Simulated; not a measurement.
# C6H18GeN2: single points with varied inputs, part 2 of 2

Gaussian basis; the settings change from run to run. Earlier steps stand in the parts before.

## (7) B3LYP/def2-TZVPP

This run has charge +1, multiplicity 2, restricted open-shell orbitals, density fitting with cc-pVTZ-jkfit, a point charge of 0.50 e beside it.

Input file in.yaml:

```yaml
crystal:
  periodic: [false, false, false]
  atoms:
    - {symbol: C, position_ang: [-1.688763, -0.750595, -2.057049]}
    - {symbol: N, position_ang: [-0.855352, -0.935509, -0.898557]}
    - {symbol: C, position_ang: [-1.248193, -2.071331, -0.102153]}
    - {symbol: Ge, position_ang: [-0.190648, 0.533726, -0.007452]}
    - {symbol: C, position_ang: [0.307604, 1.859630, -1.353819]}
    - {symbol: C, position_ang: [-1.428000, 1.276895, 1.309986]}
    - {symbol: N, position_ang: [1.246449, -0.159370, 0.913921]}
    - {symbol: C, position_ang: [1.764051, 0.540525, 2.059832]}
    - {symbol: C, position_ang: [2.276822, -0.808994, 0.142562]}
    - {symbol: H, position_ang: [-1.343315, 0.096291, -2.653747]}
    - {symbol: H, position_ang: [-1.649878, -1.639818, -2.700135]}
    - {symbol: H, position_ang: [-2.751656, -0.579674, -1.811587]}
    - {symbol: H, position_ang: [-0.584391, -2.172488, 0.759255]}
    - {symbol: H, position_ang: [-1.175809, -2.994938, -0.691467]}
    - {symbol: H, position_ang: [-2.285650, -2.004441, 0.268335]}
    - {symbol: H, position_ang: [-0.571157, 2.327772, -1.800674]}
    - {symbol: H, position_ang: [0.907497, 2.641903, -0.884476]}
    - {symbol: H, position_ang: [0.900385, 1.397398, -2.144701]}
    - {symbol: H, position_ang: [-2.383483, 1.490392, 0.826685]}
    - {symbol: H, position_ang: [-1.600959, 0.563438, 2.117208]}
    - {symbol: H, position_ang: [-1.048538, 2.206600, 1.737436]}
    - {symbol: H, position_ang: [2.480382, 1.339806, 1.800548]}
    - {symbol: H, position_ang: [2.291562, -0.155754, 2.725201]}
    - {symbol: H, position_ang: [0.955107, 0.991655, 2.638356]}
    - {symbol: H, position_ang: [2.800607, -1.554455, 0.755357]}
    - {symbol: H, position_ang: [1.834809, -1.329213, -0.710014]}
    - {symbol: H, position_ang: [3.040507, -0.109450, -0.238852]}
basis:
  gaussian: {orbitals: def2-TZVPP, fitting: {mean_field: cc-pVTZ-jkfit}, point_charges: [{charge: 0.50, position_ang: [7.819, 0.136, -0.189]}]}
total_charge: 1
magnetization: {spin_polarized: false, initial_magnetization: 1}
hamiltonian: {xc: {name: B3LYP}}
output: {forces: true}
```

Command:

```bash
$ dft run in.yaml --threads 4 --pin off --events-out ev --progress --plain --max-ram 46080MiB --backend cuda --devices 0, --max-vram 37GiB
```

Standard output (excerpt; [...] marks lines left out):

```text
Functional definition: B3LYP
  name "B3LYP"
  cite "Stephens, Devlin, Chabalowski & Frisch, J. Phys. Chem. 98, 11623 (1994) doi:10.1021/j100096a001"
  cite "Becke, Phys. Rev. A 38, 3098 (1988) doi:10.1103/PhysRevA.38.3098"
  cite "Lee, Yang & Parr, Phys. Rev. B 37, 785 (1988) doi:10.1103/PhysRevB.37.785"
  cite "Vosko, Wilk & Nusair, Can. J. Phys. 58, 1200 (1980) doi:10.1139/p80-159"
[...]
1379 factors; integrals over basis functions are off by at most 6.9e-1 eV
[...]
mean field -66011.64519295 eV, -2425.8832165406 hartree, gradient 6.1e-6 eV, S^2 0.750000; 5 other end points of the search recorded, 0 dependent functions left out
[...]
reference -66011.64556812 eV, -2425.8832303279 hartree; 50, 49 occupied and 498, 499 virtual orbitals, 1379 factors
Total energy: -66011.64556812 eV, -2425.8832303279 hartree
[...]
Atom 17 at     0.900385     1.397398    -2.144701 Å, force    -0.018297     0.100630    -0.007895 eV/Å
Atom 18 at    -2.383483     1.490392     0.826685 Å, force     0.072816     0.004467     0.035404 eV/Å
Atom 19 at    -1.600959     0.563438     2.117208 Å, force    -0.039063     0.077543    -0.015238 eV/Å
Atom 20 at    -1.048538     2.206600     1.737436 Å, force     0.057950    -0.078766    -0.136110 eV/Å
Atom 21 at     2.480382     1.339806     1.800548 Å, force    -0.129258    -0.172747    -0.091655 eV/Å
Atom 22 at     2.291562    -0.155754     2.725201 Å, force    -0.027028     0.031103    -0.140219 eV/Å
Atom 23 at     0.955107     0.991655     2.638356 Å, force     0.119789    -0.044434    -0.072563 eV/Å
Atom 24 at     2.800607    -1.554455     0.755357 Å, force    -0.044785     0.155957     0.015000 eV/Å
Atom 25 at     1.834809    -1.329213    -0.710014 Å, force     0.102052     0.043661    -0.007553 eV/Å
Atom 26 at     3.040507    -0.109450    -0.238852 Å, force    -0.205659    -0.031368     0.039341 eV/Å
Dipole moment:    -0.244088    -0.283317    -0.100511 e Å
```

Run time: 36 s. Hardware: 1 × H100 (card shared with other runs) with 4 threads of AMD EPYC 7R13, shared host; peak host memory 1.2 GiB.

Largest force 2.148 eV/Å.

## (8) HSE06/def2-TZVPD

Options: charge +1, multiplicity 2, D3(BJ) dispersion, high accuracy, the search for lower states set to light.

in.yaml, as its differences from that of step 7:

```diff
@@ -31,6 +31,8 @@
 basis:
-  gaussian: {orbitals: def2-TZVPP, fitting: {mean_field: cc-pVTZ-jkfit}, point_charges: [{charge: 0.50, position_ang: [7.819, 0.136, -0.189]}]}
+  gaussian: {orbitals: def2-TZVPD}
 total_charge: 1
-magnetization: {spin_polarized: false, initial_magnetization: 1}
-hamiltonian: {xc: {name: B3LYP}}
+magnetization: {spin_polarized: true, initial_magnetization: 1}
+hamiltonian: {xc: {name: HSE06}, dispersion: d3bj}
+accuracy: high
+scf: {lower_state_search: light}
 output: {forces: true}
```

Launched as before.

Standard output:

```text
Functional definition: HSE06
  name "HSE06"
  cite "Heyd, Scuseria & Ernzerhof, J. Chem. Phys. 118, 8207 (2003) doi:10.1063/1.1564060"
  cite "Krukau, Vydrov, Izmaylov & Scuseria, J. Chem. Phys. 125, 224106 (2006) doi:10.1063/1.2404663"
  cite "Heyd & Scuseria, J. Chem. Phys. 120, 7274 (2004) doi:10.1063/1.1668634"
  cite "Ernzerhof & Perdew, J. Chem. Phys. 109, 3313 (1998) doi:10.1063/1.476928"
  cite "Perdew, Burke & Ernzerhof, Phys. Rev. Lett. 77, 3865 (1996) doi:10.1103/PhysRevLett.77.3865"
  parent pbe
  parameter a = 0.25
  parameter omega = 0.11/bohr
  # The whole range is PBE's own exchange, as in plane waves. The composition of these papers is wPBEh.
  exchange = pbe_x - a*pbe_x_sr(omega) + a*exact_x_sr(omega)
  correlation = pbe_c
8548 factors; integrals over basis functions are off by at most 4.2e-8 eV
236 factors; integrals over basis functions are off by at most 8.0e-10 eV
mean field evaluation 1: about -65962.7416 eV, gradient 8.1e1 eV
mean field evaluation 2: about -65946.6276 eV, gradient 9.8e1 eV
mean field evaluation 4: about -65989.1089 eV, gradient 2.2e1 eV
mean field evaluation 8: about -65991.5490 eV, gradient 7.6e-1 eV
mean field evaluation 16: about -65991.6028 eV, gradient 4.2e-3 eV
mean field evaluation 32: about -65991.4021 eV, gradient 2.0e0 eV
mean field -65991.60275290 eV, -2425.1466704541 hartree, gradient 6.0e-8 eV, S^2 0.760456; 3 other end points of the search recorded, 0 dependent functions left out
the calculation of the forces begins
reference -65991.60275991 eV, -2425.1466707116 hartree; 50, 49 occupied and 462, 463 virtual orbitals, 8548 factors
Total energy: -65992.12867030 eV, -2425.1659975623 hartree
Atom 0 at    -1.688763    -0.750595    -2.057049 Å, force     0.177626     0.202410    -0.574125 eV/Å
Atom 1 at    -0.855352    -0.935509    -0.898557 Å, force    -1.039710    -0.777089    -0.039012 eV/Å
Atom 2 at    -1.248193    -2.071331    -0.102153 Å, force     0.356191    -0.343610     0.111832 eV/Å
Atom 3 at    -0.190648     0.533726    -0.007452 Å, force    -0.646120     1.808022    -0.025328 eV/Å
Atom 4 at     0.307604     1.859630    -1.353819 Å, force     0.209872    -0.270977    -0.000489 eV/Å
Atom 5 at    -1.428000     1.276895     1.309986 Å, force     0.009317    -0.342460     0.008990 eV/Å
Atom 6 at     1.246449    -0.159370     0.913921 Å, force     1.296714     0.058430     0.049006 eV/Å
Atom 7 at     1.764051     0.540525     2.059832 Å, force    -0.270710     0.058390     0.570472 eV/Å
Atom 8 at     2.276822    -0.808994     0.142562 Å, force    -0.057021    -0.494183    -0.100014 eV/Å
Atom 9 at    -1.343315     0.096291    -2.653747 Å, force    -0.007888    -0.025602     0.068143 eV/Å
Atom 10 at    -1.649878    -1.639818    -2.700135 Å, force    -0.010035    -0.021024     0.148875 eV/Å
Atom 11 at    -2.751656    -0.579674    -1.811587 Å, force     0.188158    -0.076167     0.146127 eV/Å
Atom 12 at    -0.584391    -2.172488     0.759255 Å, force    -0.036076     0.019316     0.059130 eV/Å
Atom 13 at    -1.175809    -2.994938    -0.691467 Å, force    -0.097161     0.126905    -0.070806 eV/Å
Atom 14 at    -2.285650    -2.004441     0.268335 Å, force     0.144524     0.120922    -0.074572 eV/Å
Atom 15 at    -0.571157     2.327772    -1.800674 Å, force    -0.043224    -0.056526     0.094402 eV/Å
Atom 16 at     0.907497     2.641903    -0.884476 Å, force    -0.022235    -0.018856     0.022488 eV/Å
Atom 17 at     0.900385     1.397398    -2.144701 Å, force     0.022333     0.042508    -0.033717 eV/Å
Atom 18 at    -2.383483     1.490392     0.826685 Å, force     0.029384    -0.001105    -0.022179 eV/Å
Atom 19 at    -1.600959     0.563438     2.117208 Å, force    -0.044521     0.019599     0.032864 eV/Å
Atom 20 at    -1.048538     2.206600     1.737436 Å, force     0.070076    -0.018655    -0.093342 eV/Å
Atom 21 at     2.480382     1.339806     1.800548 Å, force    -0.096078    -0.181767    -0.142479 eV/Å
Atom 22 at     2.291562    -0.155754     2.725201 Å, force     0.022390    -0.013646    -0.148398 eV/Å
Atom 23 at     0.955107     0.991655     2.638356 Å, force     0.022903    -0.016503    -0.067559 eV/Å
Atom 24 at     2.800607    -1.554455     0.755357 Å, force    -0.005817     0.161474     0.066749 eV/Å
Atom 25 at     1.834809    -1.329213    -0.710014 Å, force     0.016209     0.036316    -0.059902 eV/Å
Atom 26 at     3.040507    -0.109450    -0.238852 Å, force    -0.189102     0.003876     0.072841 eV/Å
Dipole moment:     0.078552    -0.219728     0.003070 e Å
```

It took 54 s on 1 × H100 (card shared with other runs) with 4 threads of AMD EPYC 7R13, shared host; peak host memory 2.3 GiB.

Largest force 1.920 eV/Å, ⟨S²⟩ 0.760.

## (9) r2SCAN/cc-pVTZ-DK

Options: density fitting with cc-pVTZ-jkfit, relativity set to scalar.

in.yaml, as its differences from that of step 8:

```diff
@@ -31,8 +31,4 @@
 basis:
-  gaussian: {orbitals: def2-TZVPD}
-total_charge: 1
-magnetization: {spin_polarized: true, initial_magnetization: 1}
-hamiltonian: {xc: {name: HSE06}, dispersion: d3bj}
-accuracy: high
-scf: {lower_state_search: light}
+  gaussian: {orbitals: cc-pVTZ-DK, fitting: {mean_field: cc-pVTZ-jkfit}}
+hamiltonian: {xc: {name: r2SCAN}, pseudopotentials: {relativity: scalar}}
 output: {forces: true}
```

Launched as before.

Standard output (excerpt; [...] marks lines left out):

```text
Functional definition: r2SCAN
  name "r2SCAN"
  cite "Furness, Kaplan, Ning, Perdew & Sun, J. Phys. Chem. Lett. 11, 8208 (2020) doi:10.1021/acs.jpclett.0c02405"
  cite "Furness, Kaplan, Ning, Perdew & Sun, J. Phys. Chem. Lett. 11, 9248 (2020) doi:10.1021/acs.jpclett.0c03077"
  parent r2scan
[...]
1379 factors; integrals over basis functions are off by at most 6.9e-1 eV
[...]
mean field -66609.37743730 eV, -2447.8494713632 hartree, gradient 1.3e-5 eV, S^2 0.000000; 0 other end points of the search recorded, 0 dependent functions left out
[...]
reference -66609.37745485 eV, -2447.8494720079 hartree; 50, 50 occupied and 485, 485 virtual orbitals, 1379 factors
Total energy: -66609.37745485 eV, -2447.8494720079 hartree
Relativity: scalar
Atom 0 at    -1.688763    -0.750595    -2.057049 Å, force    -0.126191     0.060445    -0.186196 eV/Å
[...]
Atom 17 at     0.900385     1.397398    -2.144701 Å, force    -0.017180     0.004954     0.019104 eV/Å
Atom 18 at    -2.383483     1.490392     0.826685 Å, force     0.027505    -0.009593    -0.000677 eV/Å
Atom 19 at    -1.600959     0.563438     2.117208 Å, force     0.010322     0.014266    -0.019369 eV/Å
Atom 20 at    -1.048538     2.206600     1.737436 Å, force    -0.002420    -0.021934    -0.012854 eV/Å
Atom 21 at     2.480382     1.339806     1.800548 Å, force     0.020761     0.013941     0.000211 eV/Å
Atom 22 at     2.291562    -0.155754     2.725201 Å, force     0.002764    -0.000957    -0.011113 eV/Å
Atom 23 at     0.955107     0.991655     2.638356 Å, force     0.013241    -0.011385    -0.017230 eV/Å
Atom 24 at     2.800607    -1.554455     0.755357 Å, force    -0.001206     0.009846     0.005789 eV/Å
Atom 25 at     1.834809    -1.329213    -0.710014 Å, force    -0.000743     0.013131     0.016604 eV/Å
Atom 26 at     3.040507    -0.109450    -0.238852 Å, force     0.021289     0.011201    -0.004699 eV/Å
Dipole moment:    -0.062144     0.173934    -0.002457 e Å
```

Wall time 6.5 s (1 × H100 (card shared with other runs) with 4 threads of AMD EPYC 7R13, shared host); peak host memory 1.1 GiB.

Largest force 0.307 eV/Å, dipole 0.89 D.

## (10) wB97/ANO-RCC-VTZP

This run has charge +1, multiplicity 2, atoms shaken by 0.15 Å, relativity set to scalar.

Input file in.yaml:

```yaml
crystal:
  periodic: [false, false, false]
  atoms:
    - {symbol: C, position_ang: [-1.741893, -0.874012, -1.982092]}
    - {symbol: N, position_ang: [-1.104801, -1.097808, -0.717513]}
    - {symbol: C, position_ang: [-1.406525, -2.176427, -0.017103]}
    - {symbol: Ge, position_ang: [-0.119461, 0.666341, 0.152932]}
    - {symbol: C, position_ang: [0.365337, 1.877705, -1.162289]}
    - {symbol: C, position_ang: [-1.774834, 0.933632, 1.251582]}
    - {symbol: N, position_ang: [0.958104, -0.181111, 1.041086]}
    - {symbol: C, position_ang: [1.931930, 0.404975, 2.307653]}
    - {symbol: C, position_ang: [2.188060, -0.777782, 0.306328]}
    - {symbol: H, position_ang: [-1.500958, 0.287181, -2.684372]}
    - {symbol: H, position_ang: [-1.493331, -1.698158, -2.928494]}
    - {symbol: H, position_ang: [-2.655847, -0.448976, -1.380179]}
    - {symbol: H, position_ang: [-0.658652, -2.311706, 0.966618]}
    - {symbol: H, position_ang: [-1.114945, -3.034001, -0.659005]}
    - {symbol: H, position_ang: [-2.342261, -2.248842, 0.234606]}
    - {symbol: H, position_ang: [-0.523236, 2.418010, -1.734649]}
    - {symbol: H, position_ang: [1.359554, 2.289067, -1.016971]}
    - {symbol: H, position_ang: [0.989431, 1.455904, -2.095537]}
    - {symbol: H, position_ang: [-2.143403, 1.610639, 0.576078]}
    - {symbol: H, position_ang: [-1.548369, 0.532172, 2.187097]}
    - {symbol: H, position_ang: [-1.112191, 2.206141, 1.662207]}
    - {symbol: H, position_ang: [2.314600, 1.027463, 1.850943]}
    - {symbol: H, position_ang: [2.214743, -0.200350, 2.914533]}
    - {symbol: H, position_ang: [1.047145, 1.095753, 2.297901]}
    - {symbol: H, position_ang: [2.826915, -1.619536, 0.659687]}
    - {symbol: H, position_ang: [1.831679, -1.357888, -0.589231]}
    - {symbol: H, position_ang: [3.094593, -0.085680, -0.448183]}
basis:
  gaussian: {orbitals: ANO-RCC-VTZP}
total_charge: 1
magnetization: {spin_polarized: true, initial_magnetization: 1}
hamiltonian: {xc: {name: wB97}, pseudopotentials: {relativity: scalar}}
output: {forces: true}
```

Same command.

Standard output (excerpt; [...] marks lines left out):

```text
Functional definition: wB97
  name "wB97"
  cite "Chai & Head-Gordon, J. Chem. Phys. 128, 084106 (2008) doi:10.1063/1.2834918"
  cite "Becke, J. Chem. Phys. 107, 8554 (1997) doi:10.1063/1.475007"
[...]
  # The coefficients of nought are those of the uniform gas.
[...]
      + integral(e_c_pw_opposite_spin*poly(b97_u_opposite, 1, cos1, cos2, cos3, cos4))
3249 factors; their error is unknown
1326 factors; integrals over basis functions are off by at most 1.5e-5 eV
[...]
mean field -66598.00433497 eV, -2447.4315175614 hartree, gradient 6.4e-5 eV, S^2 0.756512; 0 other end points of the search recorded, 0 dependent functions left out
[...]
reference -66598.00431482 eV, -2447.4315168210 hartree; 50, 49 occupied and 485, 486 virtual orbitals, 3249 factors
Total energy: -66598.00431482 eV, -2447.4315168210 hartree
Relativity: scalar
[...]
Atom 17 at     0.989431     1.455904    -2.095537 Å, force    -2.146719    -0.622956     1.400236 eV/Å
Atom 18 at    -2.143403     1.610639     0.576078 Å, force    -3.729185     1.018883    -0.895818 eV/Å
Atom 19 at    -1.548369     0.532172     2.187097 Å, force    -1.497561    -1.087526     1.603765 eV/Å
Atom 20 at    -1.112191     2.206141     1.662207 Å, force    -1.315995    -3.193780    -0.764949 eV/Å
Atom 21 at     2.314600     1.027463     1.850943 Å, force     9.541696     9.777214    -7.713644 eV/Å
Atom 22 at     2.214743    -0.200350     2.914533 Å, force     3.124600    -7.159784     7.290696 eV/Å
Atom 23 at     1.047145     1.095753     2.297901 Å, force     0.424904    -0.156624     3.806290 eV/Å
Atom 24 at     2.826915    -1.619536     0.659687 Å, force    -0.706824     1.086787     1.481689 eV/Å
Atom 25 at     1.831679    -1.357888    -0.589231 Å, force    -0.381802     0.467337     0.370763 eV/Å
Atom 26 at     3.094593    -0.085680    -0.448183 Å, force    -2.974142    -1.134930     3.058631 eV/Å
Dipole moment:    -0.087112    -0.123462    -0.427839 e Å
```

Run time: 41 s. Hardware: 1 × H100 (card shared with other runs) with 4 threads of AMD EPYC 7R13, shared host; peak host memory 2.4 GiB.

Largest force 16.559 eV/Å, ⟨S²⟩ 0.757.

## (11) The runs in one table

| level | charge | multiplicity | geometry | functions | energy (eV) | time |
| --- | --- | --- | --- | --- | --- | --- |
| BHLYP/x2c-TZVPPall | 0 | 1 | shaken | 548 | -66592.147 | 31 s |
| B2GP-PLYP/cc-pVTZ | 0 | 3 | scaled | 535 | -65968.112 | 34 s |
| LC-wPBE/aug-cc-pVDZ | 0 | 1 | relaxed, point charge | 382 | -66471.231 | 27 s |
| PBE/def2-mTZVPP | 0 | 1 | relaxed | 288 | -65995.579 | 7.5 s |
| PBE0/pcseg-2 | 0 | 1 | relaxed | 535 | -66001.196 | 18 s |
| B3LYP/def2-TZVPP | 1 | 2 | relaxed, point charge | 548 | -66011.646 | 36 s |
| HSE06/def2-TZVPD | 1 | 2 | relaxed | 512 | -65992.129 | 54 s |
| r2SCAN/cc-pVTZ-DK | 0 | 1 | relaxed | 535 | -66609.377 | 6.5 s |
| wB97/ANO-RCC-VTZP | 1 | 2 | shaken | 535 | -66598.004 | 41 s |

## (12) Summary of results

The summary covers parts 1 to 2.

```
                                         quantity                     value
                                             runs                         9
                                         quickest  r2SCAN/cc-pVTZ-DK, 6.5 s
                                          slowest    HSE06/def2-TZVPD, 54 s
spread of total energies, same state and geometry                  613.8 eV
                  dipole, same state and geometry            0.89 to 0.90 D
```

Run time spans a factor of 8, from r2SCAN/cc-pVTZ-DK to HSE06/def2-TZVPD. The jobs differ in tasks and options as well as level. The totals spread over 614 eV; they can't be compared across methods or bases. Some of these runs are scalar-relativistic and others not, which shifts the totals of all-electron atoms past neon by eV; core potentials, where a basis has them, take the core out of the total altogether. At the PBE0-D4/def2-TZVP geometry and in the same state, runs without warnings or point charges leave forces up to 0.31 eV/Å (r2SCAN/cc-pVTZ-DK), against 18.5 eV/Å where the atoms were moved.
